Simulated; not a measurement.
# KF (Carobbiite): under pressure, part 2 of 4

The task, for KF (Carobbiite): put it under pressure.

DFT PBEsol, scalar-relativistic, plane waves, PAW. The steps go on from the part before.

### 3 Phonons at Γ at 5 GPa

File input.yaml:

```yaml
crystal:
  lattice:
    - [0.0, 2.5546162035, 2.5546162035]
    - [2.5546162035, 0.0, 2.5546162035]
    - [2.5546162035, 2.5546162035, 0.0]
  atoms:
    - { symbol: K, position: [0.0, 0.0, 0.0] }
    - { symbol: F, position: [0.5, 0.5, 0.5] }
basis:
  ecutwfc: 420
kpoints:
  mp_grid: { grid: [8, 8, 8] }
hamiltonian:
  xc: pbesol
scf:
  occupations: { method: fixed }
output:
  eigenvalues: true
phonons:
  method: dfpt
  dielectric: true
  rigid_motions: translations
  eigenvectors: true
```

Command:

```console
dft run input.yaml --threads 1 --pin off --max-ram 2560MiB --backend cpu --events-out ev --progress --plain --runs-dir out
```

What it wrote:

```text
Warning: RAYON_NUM_THREADS=1 ignored (pool sized by the plan → 1); use --threads N
Engine: dft, x86_64-unknown-linux-gnu
Pseudopotentials: kind: paw
Pseudopotential: K, paw, valence charge 9, recommended cutoff 420 eV (normal), K.paw
Pseudopotential: F, paw, valence charge 7, recommended cutoff 420 eV (normal), F.paw
Functional definition: PBEsol
  exchange = pbesol_x
  correlation = pbesol_c
Crystal: 2 atoms, lattice volume = 33.343 Å³
Basis set: ecut = 420 eV, 645 PW (Γ), exchange–correlation on 50×50×50 points (8 copies of the dense FFT grid, shifted against one another)
Bands: 12, of which v1, the nominal top of the filled ones, is band 8 counted from 1 (7 counted from 0)
Symmetry: 48 space group operations
k-points: 59 of 512 (irreducible under 8 space group operations, time reversal used)
Non-local potential: K, projectors of the file, l = 0: 3, l = 1: 2, l = 2: 2
Non-local potential: F, projectors of the file, l = 0: 2, l = 1: 2, l = 2: 1
PAW form: soft (Blöchl's): semilocal exchange-correlation on the pseudo side does not see the compensation charge
PAW frozen core: K, regenerated for the run's functional, and the local potential with it (the file was generated under x = pbe(κ = 0.804, μ = 0.2195149727645171), c = pbe(β = 0.06672455060314922))
PAW frozen core: F, regenerated for the run's functional, and the local potential with it (the file was generated under x = pbe(κ = 0.804, μ = 0.2195149727645171), c = pbe(β = 0.06672455060314922))
PAW one-centre angular grid: K, 110 points (default); XC on 64 Gauss nodes
PAW one-centre angular grid: F, 110 points (default); XC on 64 Gauss nodes
Initial density: superposition of atomic densities (neutral atoms: chi_scale 0, normalization atom), corrected by the library's trained network
Initial wavefunctions: pseudopotential atomic-orbital guess
Functional: x = pbesol(κ = 0.804, μ = 0.12345679012345678), c = pbesol(β = 0.046)
SCF iter   1: F=—  HF=-2319.058776 eV  |F-HF|=—  |Δ(HF+E_count)|=         —  Δρ=1.11e-2  dr2=2.70e-2  ethr=1.77e-3  ⟨swp⟩=4.7  Hψ=3875  notcnv=0  defer=95
preconditioner: auto → none  [insulator: Δε(μ)=6.603 eV  Ē_g=20.231 eV  n_scr=8 (ndim 8)  ℏωp=25.7 eV  f_vac=0.084  ε∞_Penn≈2.6]
SCF iter   2: F=—  HF=-2319.051608 eV  |F-HF|=—  |Δ(HF+E_count)|=   7.17e-3  Δρ=5.69e-3  dr2=6.29e-3  ethr=1.69e-4  ⟨swp⟩=2.0  Hψ=1713  notcnv=0  defer=116
SCF iter   3: F=—  HF=-2319.049797 eV  |F-HF|=—  |Δ(HF+E_count)|=   1.81e-3  Δρ=8.91e-4  dr2=1.76e-4  ethr=3.93e-5  ⟨swp⟩=2.0  Hψ=1233  notcnv=0  defer=116
SCF iter   4: F=—  HF=-2319.049796 eV  |F-HF|=—  |Δ(HF+E_count)|=   9.90e-7  Δρ=2.63e-4  dr2=6.66e-6  ethr=1.10e-6  ⟨swp⟩=2.9  Hψ=1282  notcnv=0  defer=116
SCF iter   5: F=—  HF=-2319.049801 eV  |F-HF|=—  |Δ(HF+E_count)|=   5.16e-6  Δρ=5.84e-5  dr2=8.71e-7  ethr=4.16e-8  ⟨swp⟩=2.0  Hψ=1200  notcnv=0  defer=7
SCF iter   6: F=—  HF=-2319.049801 eV  |F-HF|=—  |Δ(HF+E_count)|=   4.34e-7  Δρ=5.54e-6  dr2=8.36e-9  ethr=5.44e-9  ⟨swp⟩=2.0  Hψ=885  notcnv=0
SCF iter   7: F=—  HF=-2319.049801 eV  |F-HF|=—  |Δ(HF+E_count)|=   1.14e-8  Δρ=7.06e-7  dr2=1.33e-10  ethr=5.23e-11  ⟨swp⟩=2.1  Hψ=1060  notcnv=0
SCF iter   8: F=-2319.049801 eV  HF=-2319.049801 eV  |F-HF|=9.09e-13  |Δ(HF+E_count)|=  7.09e-11  Δρ=2.14e-8  dr2=8.48e-14  ethr=1.00e-12  ⟨swp⟩=6.3  Hψ=3918  notcnv=0
SCF 1 converged in 8 iterations: F = -2319.049801 eV  dr2 = 8.48e-14
DFPT response loops at Γ: preconditioner auto → none (the input reference at scf.mixing.eps_inf says where Resta's filter doesn't serve); β = 0.50; Broyden in place of MSR1
SCF converged after 8 iterations
Free energy (F): -2319.049801 eV
Harris-Foulkes:  -2319.049801 eV  (|F-HF|=9.09e-13)
Internal energy: -2319.049801 eV  (E = F + TS)
E sigma→0 (E₀):  -2319.049801 eV
Fermi energy:    2.366320 eV
--- Per-component energies (eV) ---
  E_band       = -106.969413
  E_kinetic    = 463.098439
  E_local      = -1039.118933  (includes V_loc(G=0)·N_el)
  E_nonlocal   = 87.444195
  E_hartree    = 372.130488
  E_xc         = -213.845736
  E_vxc        = -267.399196  (∫ρ·V_xc dr)
  E_paw        = -955.505541  (= ΣΔE_a)
  E_vpaw       = -95.256909  (= ΣTr[D̂ρ^β])
  E_aug_tail   = 0.002012  (compensation charges beyond the density's cutoff)
  E_ewald      = -1033.405052
  E_core_change = 0.150328  (= ΣΔE_core)
  E_smearing   = -0.000000  (= −TS)
  E_closure    = 0.000000  (closes the sum)
  Σ components = -2319.049801   (vs F -2319.049801, Δ=0.00e0)
--- Band table (eV; the first three rows and the last of 59) ---
  k-point 0: bands = ["-23.2543", "-16.2271", "-6.4368", "-6.4368", "-6.4368", "2.3663", "2.3663", "2.3663", "9.1414", "13.3378", "13.3378", "13.3378"]
  k-point 1: bands = ["-23.2279", "-16.2549", "-6.4909", "-6.4433", "-6.4433", "2.1919", "2.2911", "2.2911", "9.6305", "13.0711", "13.5787", "13.5787"]
  k-point 2: bands = ["-23.1631", "-16.3235", "-6.6201", "-6.4588", "-6.4588", "1.8253", "2.1144", "2.1144", "10.8012", "12.7710", "14.1847", "14.1847"]
  k-point 58: bands = ["-23.0262", "-16.3460", "-7.0468", "-7.0468", "-6.5415", "1.8342", "2.2670", "2.2670", "12.4313", "12.4313", "14.2715", "16.6260"]
--- Phonons (Γ-DFPT): 2 representative perturbations + reference, on 59 of 512 k-points (Σ response iterations 6) ---
  k mesh reduced under 8 symmetry operations, with k and −k counted as one. Each operation leaves every solved perturbation unchanged. A smaller set is not considered because the run solves the response to a homogeneous field
  ASR residual: 3.500e-5 → 0.000e0 eV/Å²; symmetrization residual: 3.563e-6 eV/Å²
  ASR residual per site (eV/Å²): 4.84e-6 3.50e-5
  Γ frequencies (cm⁻¹): 0.00 0.00 0.00 235.59 235.59 235.59
  ε∞ (high-frequency dielectric tensor):
        2.106137     0.000000    -0.000000
        0.000000     2.106137    -0.000000
        0.000000     0.000000     2.106137
  ε⁰ (static dielectric tensor: ions relaxed, cell fixed):
        4.897840    -0.000000    -0.000000
        0.000000     4.897840     0.000000
       -0.000000     0.000000     4.897840
  ε⁰ − ε∞ (ionic part):
        2.791703    -0.000000    -0.000000
       -0.000000     2.791703     0.000000
       -0.000000     0.000000     2.791703
  softest optical mode at Γ: 235.59 cm⁻¹; the repairs (sum rule, projections) moved no ω² at Γ by more than (0.90 cm⁻¹)²
  Born effective charges Z* (e; rows j = field, columns β = displacement):
    site 0:
         1.15863   -0.00000   -0.00000
        -0.00000    1.15863   -0.00000
        -0.00000   -0.00000    1.15863
    site 1:
        -1.15863    0.00000    0.00000
         0.00000   -1.15863    0.00000
         0.00000    0.00000   -1.15863
  Z* charge neutrality: 9.250e-6 e pre-enforcement
  k-mesh period / interband length: 28.9 Å / 0.86 Å = 33.80 at k = (0.0000, 0.0000, 0.0000), direct gap 6.775 eV — 14 or more, which is no proof of convergence
  optical modes at Γ without the LO–TO term, one row a degenerate level:
      ω (cm⁻¹)  modes    IR ((D/Å)²/amu)
        235.59      3             7.2669
  optical modes at Γ + LO–TO along q̂ = [1.0000, 0.0000, 0.0000]:
      ω (cm⁻¹)  modes    IR ((D/Å)²/amu)
        235.59      2             4.8446
        359.26      1             2.4223
  optical modes at Γ + LO–TO along q̂ = [0.0000, 1.0000, 0.0000]:
      ω (cm⁻¹)  modes    IR ((D/Å)²/amu)
        235.59      2             4.8446
        359.26      1             2.4223
  optical modes at Γ + LO–TO along q̂ = [0.0000, 0.0000, 1.0000]:
      ω (cm⁻¹)  modes    IR ((D/Å)²/amu)
        235.59      2             4.8446
        359.26      1             2.4223
```

It took 11 s on 1 thread of Intel Xeon Platinum 8259CL at 2.50GHz (Skylake/Cascade Lake), shared host; peak memory 0.42 GiB.

The optical modes at Γ, the three translations left out and without the macroscopic field of LO modes (i: imaginary):

```tsv
cm⁻¹	THz	modes	IR intensity ((D/Å)²/amu)
236	7.06	3	7.27
```

Diagonal Born charges in e, distinct sites:

```tsv
atom	Z*xx	Z*yy	Z*zz	mean
K1	1.16	1.16	1.16	1.16
F2	-1.16	-1.16	-1.16	-1.16
```

Each polar mode adds Δε = (4.92064×10⁷/V)·S/ν² along x (S its oscillator strength in e²/amu, ν in cm⁻¹, V = 33.34 Å³):

```tsv
ν (cm⁻¹)	S_xx	Δε
235.6	0.1050	2.79
```

The sum is 2.79; with ε∞,xx = 2.11 that makes 4.90, and the run's static tensor has 4.90.

For a wave vector along x the longitudinal modes lie at 359 cm⁻¹. The Lyddane–Sachs–Teller product Π(ν_LO/ν_TO)² = 2.33 matches ε0/ε∞ = 2.33.

(Continued in part 3 of 4.)
